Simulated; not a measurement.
# Mo3S4: field gradients as cell or settings change, part 2 of 4

More tests of how the quadrupolar parameters of Mo3S4 respond to changes of cell, atoms or settings. The cell is a structure deposited in the COD. Its positions were relaxed in an earlier run. Planned: ions relaxed at fixed cell; functional r2SCAN at the relaxed positions; a check of preconditioner with xc_grid with ecutrho_ratio; z stretched by -3 %, ions relaxed.

DFT, PBE, plane-wave PAW, default files, scalar-relativistic, frozen cores, as far as a step names no other.

## (3) Functional r2SCAN at the relaxed positions

input.yaml reads:

```yaml
crystal:
  lattice:
    - [4.5999991957, 2.6558107739, 3.62667]
    - [-4.5999991957, 2.6558107739, 3.62667]
    - [0.0, -5.3116215478, 3.62667]
  atoms:
    - { symbol: Mo, position: [0.2119459901, 0.4054849898, 0.5509156288] }
    - { symbol: Mo, position: [0.5509156288, 0.2119459901, 0.4054849898] }
    - { symbol: Mo, position: [0.4054849898, 0.5509156288, 0.2119459901] }
    - { symbol: Mo, position: [0.7880540099, 0.5945150102, 0.4490843712] }
    - { symbol: Mo, position: [0.4490843712, 0.7880540099, 0.5945150102] }
    - { symbol: Mo, position: [0.5945150102, 0.4490843712, 0.7880540099] }
    - { symbol: S, position: [0.219355624, 0.219355624, 0.219355624] }
    - { symbol: S, position: [0.780644376, 0.780644376, 0.780644376] }
    - { symbol: S, position: [0.3872198, 0.1317742036, 0.7356728982] }
    - { symbol: S, position: [0.7356728982, 0.3872198, 0.1317742036] }
    - { symbol: S, position: [0.1317742036, 0.7356728982, 0.3872198] }
    - { symbol: S, position: [0.6127802, 0.8682257964, 0.2643271018] }
    - { symbol: S, position: [0.2643271018, 0.6127802, 0.8682257964] }
    - { symbol: S, position: [0.8682257964, 0.2643271018, 0.6127802] }
kpoints:
  mp_grid: { grid: [6, 6, 6] }
scf:
  occupations: { method: fermi_dirac, width: 0.05 }
hamiltonian:
  xc: r2scan
  pseudopotentials: { kind: paw, frozen_core: stored }
output:
  forces: true
  stress: true
  populations: true
  efg: { quadrupole_moments_barn: { Mo: -0.022, S: -0.0694 } }
```

On the command line:

```console
$ dft run input.yaml --threads 4 --pin off --max-ram 8192MiB --backend cpu --events-out ev --progress --plain --runs-dir out
```

Output:

```text
Warning: RAYON_NUM_THREADS=4 ignored (pool sized by the plan → 4); use --threads N
Mo: output.efg is read without spin–orbit coupling, which moves field gradients at and beside such atoms by some per cent and up to a factor of two; PAW files take it under magnetization.noncollinear and magnetization.spin_orbit
Engine: dft, x86_64-unknown-linux-gnu
Pseudopotentials: kind: paw
Pseudopotential: Mo, paw, valence charge 14, recommended cutoff 500 eV (meta_gga), Mo.paw
Pseudopotential: S, paw, valence charge 6, recommended cutoff 500 eV (meta_gga), S.paw
Functional definition: r2SCAN
  parameter k0 = 0.174
  parameter k1 = 0.065
  parameter a1 = 4.9479
  exchange = r2scan_x(k0 = k0, k1 = k1, a1 = a1)
  correlation = r2scan_c
Crystal: 14 atoms, lattice volume = 265.836 Å³
Basis set: ecut = 500 eV, 6757 PW (Γ), exchange–correlation on 192×192×192 points (64 copies of the dense FFT grid, shifted against one another)
Bands: 80, of which v1, the nominal top of the filled ones, is band 66 counted from 1 (65 counted from 0)
Symmetry: 6 space group operations
Space group: R-3 (ITA 148), of the structure as read, at distance tolerance 6.4e-5 Å
k-points: 40 of 216
Non-local potential: Mo, projectors of the file, l = 0: 3, l = 1: 2, l = 2: 2, l = 3: 1
Non-local potential: S, projectors of the file, l = 0: 2, l = 1: 2, l = 2: 2
PAW form: soft (Blöchl's): semilocal exchange-correlation on the pseudo side does not see the compensation charge
PAW frozen core: Mo, as the file was generated: the input asks for it (`frozen_core: stored`)
PAW frozen core: S, as the file was generated: the input asks for it (`frozen_core: stored`)
PAW one-centre angular grid: Mo, 590 points (default); XC on 160 Gauss nodes
PAW one-centre angular grid: S, 302 points (default); XC on 160 Gauss nodes
Initial density: superposition of atomic densities (neutral atoms: chi_scale 0, normalization atom), corrected by the library's trained network
Initial wavefunctions: pseudopotential atomic-orbital guess
Functional: x = r2scan, c = r2scan; τ floored in thin density (d = 2e-4 eV/Å³)
SCF iter   1: F=—  HF=-37062.998661 eV  |F-HF|=—  |Δ(HF+E_count)|=         —  Δρ=9.73e-3  dr2=2.80e-1  dr2_τ=2.36e-1  ethr=1.77e-3  ⟨swp⟩=7.3  Hψ=13433  notcnv=0  defer=49
preconditioner: auto → LDOS  [metal: Δε(μ)=0.015 eV  Ē_g=7.625 eV  σ=0.050 eV  W_gap=0.07  n_scr=74 (ndim 8)  ℏωp=20.9 eV  f_vac=0.069  D(μ)=7.34/eV (n_scr^D=56)  β→1.0]
SCF iter   2: F=—  HF=-37063.122783 eV  |F-HF|=—  |Δ(HF+E_count)|=   1.24e-1  Δρ=3.71e-3  dr2=4.56e-2  dr2_τ=1.43e-2  ethr=2.12e-4  ⟨swp⟩=3.2  Hψ=6890  notcnv=0  defer=165
SCF iter   3: F=—  HF=-37063.115213 eV  |F-HF|=—  |Δ(HF+E_count)|=   7.57e-3  Δρ=9.71e-4  dr2=3.64e-3  dr2_τ=2.99e-4  ethr=3.45e-5  ⟨swp⟩=3.0  Hψ=6044  notcnv=0  defer=165
SCF iter   4: F=—  HF=-37063.115037 eV  |F-HF|=—  |Δ(HF+E_count)|=   1.76e-4  Δρ=2.79e-4  dr2=3.01e-4  dr2_τ=2.21e-5  ethr=2.76e-6  ⟨swp⟩=2.0  Hψ=4696  notcnv=0  defer=165
SCF iter   5: F=—  HF=-37063.114989 eV  |F-HF|=—  |Δ(HF+E_count)|=   4.85e-5  Δρ=6.63e-5  dr2=2.25e-5  dr2_τ=2.46e-6  ethr=2.28e-7  ⟨swp⟩=2.0  Hψ=5375  notcnv=0  defer=165
SCF iter   6: F=—  HF=-37063.115439 eV  |F-HF|=—  |Δ(HF+E_count)|=   4.50e-4  Δρ=2.33e-5  dr2=1.46e-6  dr2_τ=8.80e-8  ethr=1.70e-8  ⟨swp⟩=2.9  Hψ=6829  notcnv=0  defer=165
SCF iter   7: F=—  HF=-37063.115439 eV  |F-HF|=—  |Δ(HF+E_count)|=   7.93e-8  Δρ=6.68e-6  dr2=1.53e-7  dr2_τ=1.30e-8  ethr=1.10e-9  ⟨swp⟩=2.0  Hψ=4746  notcnv=0  defer=165
SCF iter   8: F=-37063.115439 eV  HF=-37063.115439 eV  |F-HF|=5.09e-11  |Δ(HF+E_count)|=   1.29e-8  Δρ=1.68e-6  dr2=6.22e-9  dr2_τ=7.23e-10  ethr=7.58e-11  ⟨swp⟩=11.5  Hψ=13811  notcnv=0
SCF 1 converged in 8 iterations: F = -37063.115439 eV  dr2 = 6.22e-9
SCF converged after 8 iterations
Free energy (F): -37063.115439 eV
Harris-Foulkes:  -37063.115439 eV  (|F-HF|=5.09e-11)
Internal energy: -37063.051767 eV  (E = F + TS)
E sigma→0 (E₀):  -37063.083603 eV
Entropy (-TS):   -0.063671 eV (-4.548 meV/atom)
Fermi energy:    10.571655 eV
--- Per-component energies (eV) ---
  E_band       = -1122.667310
  E_kinetic    = 3509.736110
  E_local      = -12282.273738  (includes V_loc(G=0)·N_el)
  E_nonlocal   = 1079.804010
  E_hartree    = 4820.213246
  E_xc         = -1808.384962
  E_vxc        = -2298.523433  (∫ρ·V_xc dr)
  E_paw        = -24180.592792  (= ΣΔE_a)
  E_vpaw       = -909.310632  (= ΣTr[D̂ρ^β])
  E_aug_tail   = 0.000040  (compensation charges beyond the density's cutoff)
  E_vtau       = 137.469743  (kinetic-family band-sum trace: ∫τ·v_τ [+ j·A + Jᵃ·Aᵃ] dr)
  E_ewald      = -8201.553682
  E_smearing   = -0.063671  (= −TS)
  E_closure    = 0.000000  (closes the sum)
  Σ components = -37063.115439   (vs F -37063.115439, Δ=0.00e0)
--- Forces (eV/Å), atoms counted from 1 ---
  atom   1  Mo     0.18310383     0.20638322     0.01185032
  atom   2  Mo    -0.27028502     0.05538096     0.01185032
  atom   3  Mo     0.08718119    -0.26176418     0.01185032
  atom   4  Mo    -0.18310383    -0.20638322    -0.01185032
  atom   5  Mo     0.27028502    -0.05538096    -0.01185032
  atom   6  Mo    -0.08718119     0.26176418    -0.01185032
  atom   7  S      0.00000000    -0.00000000     0.06776217
  atom   8  S     -0.00000000     0.00000000    -0.06776217
  atom   9  S      0.04536869     0.06337647    -0.02549158
  atom  10  S     -0.07756998     0.00760220    -0.02549158
  atom  11  S      0.03220129    -0.07097867    -0.02549158
  atom  12  S     -0.04536869    -0.06337647     0.02549158
  atom  13  S      0.07756998    -0.00760220     0.02549158
  atom  14  S     -0.03220129     0.07097867     0.02549158
  max |Σ_I F_I| component: 1.39e-17 eV/Å
--- Stress (GPa, compression-positive) ---
        0.304393       0.000000      -0.000000
       -0.000000       0.304393      -0.000000
       -0.000000      -0.000000       0.871145
  P = ⅓ Tr σ = 0.4933 GPa (4.933 kbar)
--- PAW observables at the nuclei: V_zz in 10²¹ V/m², potentials from the cell's mean, atoms counted from 1 ---
  atom   1  Mo V_zz =    +2.114379   η = 0.4823   by run symmetry: allowed   C_q = -1.1248 MHz
            electrostatic potential = -6350.867586 V   contact ρ = none
  atom   2  Mo V_zz =    +2.114379   η = 0.4823   by run symmetry: allowed   C_q = -1.1248 MHz
            electrostatic potential = -6350.867586 V   contact ρ = none
  atom   3  Mo V_zz =    +2.114379   η = 0.4823   by run symmetry: allowed   C_q = -1.1248 MHz
            electrostatic potential = -6350.867586 V   contact ρ = none
  atom   4  Mo V_zz =    +2.114379   η = 0.4823   by run symmetry: allowed   C_q = -1.1248 MHz
            electrostatic potential = -6350.867586 V   contact ρ = none
  atom   5  Mo V_zz =    +2.114379   η = 0.4823   by run symmetry: allowed   C_q = -1.1248 MHz
            electrostatic potential = -6350.867586 V   contact ρ = none
  atom   6  Mo V_zz =    +2.114379   η = 0.4823   by run symmetry: allowed   C_q = -1.1248 MHz
            electrostatic potential = -6350.867586 V   contact ρ = none
  atom   7  S  V_zz =    -1.216048   η = 0.0000   by run symmetry: allowed   C_q = +2.0406 MHz
            electrostatic potential = -1636.718374 V   contact ρ = none
  atom   8  S  V_zz =    -1.216048   η = 0.0000   by run symmetry: allowed   C_q = +2.0406 MHz
            electrostatic potential = -1636.718374 V   contact ρ = none
  atom   9  S  V_zz =    -4.396420   η = 0.9034   by run symmetry: allowed   C_q = +7.3776 MHz
            electrostatic potential = -1635.888983 V   contact ρ = none
  atom  10  S  V_zz =    -4.396420   η = 0.9034   by run symmetry: allowed   C_q = +7.3776 MHz
            electrostatic potential = -1635.888983 V   contact ρ = none
  atom  11  S  V_zz =    -4.396420   η = 0.9034   by run symmetry: allowed   C_q = +7.3776 MHz
            electrostatic potential = -1635.888983 V   contact ρ = none
  atom  12  S  V_zz =    -4.396420   η = 0.9034   by run symmetry: allowed   C_q = +7.3776 MHz
            electrostatic potential = -1635.888983 V   contact ρ = none
  atom  13  S  V_zz =    -4.396420   η = 0.9034   by run symmetry: allowed   C_q = +7.3776 MHz
            electrostatic potential = -1635.888983 V   contact ρ = none
  atom  14  S  V_zz =    -4.396420   η = 0.9034   by run symmetry: allowed   C_q = +7.3776 MHz
            electrostatic potential = -1635.888983 V   contact ρ = none
--- Band table (eV; the first three rows and the last of 40) ---
  k-point 0: bands = ["-52.4639", "-52.3745", "-52.3264", "-52.3264", "-52.3058", "-52.3058", "-26.2823", "-26.1156", "-26.0897", "-26.0897", "-26.0385", "-26.0385", "-26.0135", "-25.7288", "-25.7288", "-25.6442", "-25.5948", "-25.5948", "-25.5788", "-25.5624", "-25.4322", "-25.4322", "-25.4100", "-25.4100", "-4.5263", "-3.3730", "-3.3730", "-3.3291", "-3.1141", "-3.1141", "-2.5156", "-2.2355", "4.0922", "4.0922", "4.6298", "4.6298", "4.9302", "5.0319", "5.5541", "5.5751", "5.6650", "5.6650", "6.0682", "6.0682", "6.3104", "6.3154", "6.3154", "6.3787", "6.3787", "6.7115", "6.8562", "7.1393", "7.8369", "7.8369", "8.1582", "8.1582", "8.3885", "8.7694", "8.7694", "9.3655", "9.3655", "9.8480", "9.9133", "10.4512", "10.5465", "10.5465", "11.4357", "11.4357", "12.0353", "12.1832", "12.1832", "12.7261", "12.7261", "12.8806", "13.0270", "13.2803", "13.2803", "13.3070", "13.3070", "14.0513"]
  k-point 1: bands = ["-52.4628", "-52.3760", "-52.3296", "-52.3264", "-52.3058", "-52.3022", "-26.2790", "-26.1249", "-26.0904", "-26.0851", "-26.0370", "-26.0325", "-26.0147", "-25.7354", "-25.7271", "-25.6500", "-25.5954", "-25.5927", "-25.5845", "-25.5508", "-25.4354", "-25.4337", "-25.4087", "-25.4079", "-4.4704", "-3.4441", "-3.3595", "-3.3409", "-3.1211", "-3.1064", "-2.5062", "-2.2530", "4.0917", "4.1666", "4.5479", "4.6381", "4.9344", "5.0276", "5.3722", "5.4923", "5.6316", "5.8130", "5.9537", "6.1272", "6.3023", "6.3626", "6.4055", "6.4916", "6.5710", "6.6785", "6.8758", "7.2201", "7.6951", "7.8630", "8.1427", "8.2793", "8.3079", "8.7438", "8.7558", "9.3522", "9.3922", "9.7802", "9.8763", "10.4151", "10.4887", "10.5734", "11.2125", "11.3438", "11.9892", "12.1963", "12.2581", "12.7613", "12.8416", "12.9225", "12.9321", "13.2184", "13.2305", "13.3801", "13.5323", "14.1425"]
  k-point 2: bands = ["-52.4602", "-52.3793", "-52.3340", "-52.3264", "-52.3058", "-52.2971", "-26.2725", "-26.1374", "-26.0918", "-26.0801", "-26.0335", "-26.0242", "-26.0156", "-25.7496", "-25.7237", "-25.6558", "-25.5982", "-25.5927", "-25.5879", "-25.5342", "-25.4413", "-25.4364", "-25.4059", "-25.4048", "-4.3266", "-3.6215", "-3.3787", "-3.2988", "-3.1457", "-3.0996", "-2.4724", "-2.2994", "4.1091", "4.2714", "4.4307", "4.6525", "4.8549", "5.1531", "5.2347", "5.3135", "5.5959", "5.8256", "6.0346", "6.0919", "6.3277", "6.3872", "6.4586", "6.5172", "6.8430", "6.9600", "6.9725", "7.3292", "7.5473", "7.8087", "8.0643", "8.1921", "8.4110", "8.7257", "8.7851", "9.2961", "9.4471", "9.5214", "9.8881", "10.2837", "10.4433", "10.5795", "10.8845", "11.1897", "11.9994", "12.2430", "12.4040", "12.7126", "12.7500", "12.8670", "13.1125", "13.2504", "13.2972", "13.4849", "13.7072", "14.1110"]
  k-point 39: bands = ["-52.4478", "-52.3904", "-52.3422", "-52.3422", "-52.2901", "-52.2901", "-26.2164", "-26.1397", "-26.1072", "-26.1072", "-26.0337", "-26.0179", "-26.0179", "-25.7445", "-25.7445", "-25.7295", "-25.5917", "-25.5567", "-25.5567", "-25.4957", "-25.4624", "-25.4624", "-25.4014", "-25.4014", "-3.6676", "-3.5204", "-3.5204", "-3.5144", "-3.2648", "-3.2648", "-2.5677", "-2.5326", "4.3000", "4.4954", "4.4954", "4.6673", "5.0383", "5.0383", "5.0435", "5.0467", "5.0467", "5.4778", "5.5163", "6.4270", "6.4270", "7.0774", "7.0774", "7.1444", "7.1843", "7.1843", "7.3140", "7.3140", "7.6597", "7.9007", "8.3053", "8.3053", "8.3971", "8.3971", "8.6328", "9.0410", "9.4504", "9.5023", "9.7898", "9.7898", "9.9437", "9.9437", "10.4428", "10.4428", "12.1728", "12.6234", "12.6234", "12.6771", "12.6771", "12.9307", "12.9307", "13.0414", "13.3560", "13.7555", "13.7555", "13.8643"]
--- Löwdin populations: 14 sites ---
  site symbol       q [e]
     0     Mo     13.6776
     1     Mo     13.6776
     2     Mo     13.6776
     3     Mo     13.6776
     4     Mo     13.6776
     5     Mo     13.6776
     6      S      6.2032
     7      S      6.2032
     8      S      6.0901
     9      S      6.0901
    10      S      6.0901
    11      S      6.0901
    12      S      6.0901
    13      S      6.0901
  spilling = 0.007480 (of n_electrons = 132.000000)
```

It took 41 s on 4 threads of Intel Xeon Platinum 8259CL at 2.50GHz (Skylake/Cascade Lake), shared host; peak memory 1.8 GiB.

The run ends with no gap over 0.1 eV on the mesh, largest force 0.276 eV/Å, pressure 0.5 GPa.

Beside the values of step 2 (V_zz in 10²¹ V/m²):

```csv
site,atoms,"V_zz, PBE, rigid cores","V_zz, r2SCAN, rigid cores","η, PBE, rigid cores","η, r2SCAN, rigid cores"
Mo,"1, 2, 3, …",2.21,2.11,0.47,0.48
S7,"7, 8",-1.21,-1.22,0.00,0.00
S9,"9, 10, 11, …",-4.16,-4.40,0.88,0.90
```

The sizes of the gradients above 0.15 moved by 4 % in the median, 6 % at the site that moves most (small gradients counted from 0.15; S9, -4.16 to -4.40). The cutoff follows the datasets, from 420 to 500 eV. With rigid cores the core electrons don't respond to the crystal's field.

[end of part 2 of 4]
